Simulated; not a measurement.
A run of the program is set up as follows.

Contents of input.yaml:

```yaml
crystal:
  lattice:
    - [-2.13936, 2.13936, 5.282488]
    - [2.13936, -2.13936, 5.282488]
    - [2.13936, 2.13936, -5.282488]
  atoms:
    - { symbol: Te, position: [0.0, 0.0, 0.0] }
    - { symbol: Mg, position: [0.25, 0.75, 0.5] }
    - { symbol: Mg, position: [0.75, 0.25, 0.5] }
    - { symbol: Mg, position: [0.5, 0.5, 0.0] }
hamiltonian:
  xc: pbesol
  pseudopotentials: { kind: paw }
kpoints:
  mp_grid: { grid: [9, 9, 9] }
scf:
  occupations: { method: fermi_dirac, width: 0.05 }
output:
  forces: true
  stress: true
  eigenvalues: true
relax:
  f_tol: 0.01
  max_steps: 40
  cell: { stress_tol: 0.05, p_target: 10.0 }
```

Potentials or basis: built-in PAW.

The run is started by

```console
$ dft run input.yaml --threads 2 --pin off --max-ram 5632MiB --backend cpu --events-out ev --progress --plain --runs-dir out
```

(1) What does it give for the relaxed cell?

(2) What does it give for the band gap on the k mesh?

(3) What does it give for the relaxed volume?

(4) Predict the space group after relaxing (to 0.05 Å).

## Answers

(1) a = 5.547 Å, b = 5.547 Å, c = 5.547 Å, α = 136.97°, β = 136.97°, γ = 62.49°.

(2) none (metal or under the smearing width).

(3) 19.62 Å³/atom.

(4) I4/mmm (No. 139).

Caveat: the volume moved by over 15 %; the PAW data sets come from PBE, with cores solved anew for the run's functional, which leaves a small shift of forces and pressure.

Run time: the PBEsol cell relaxation behind this (4 atoms in its input) took 32 s of wall time on 2 threads of Intel Xeon Platinum 8259CL (Skylake/Cascade Lake), with a peak memory of 0.54 GiB. The host was shared, and the program was a development build.
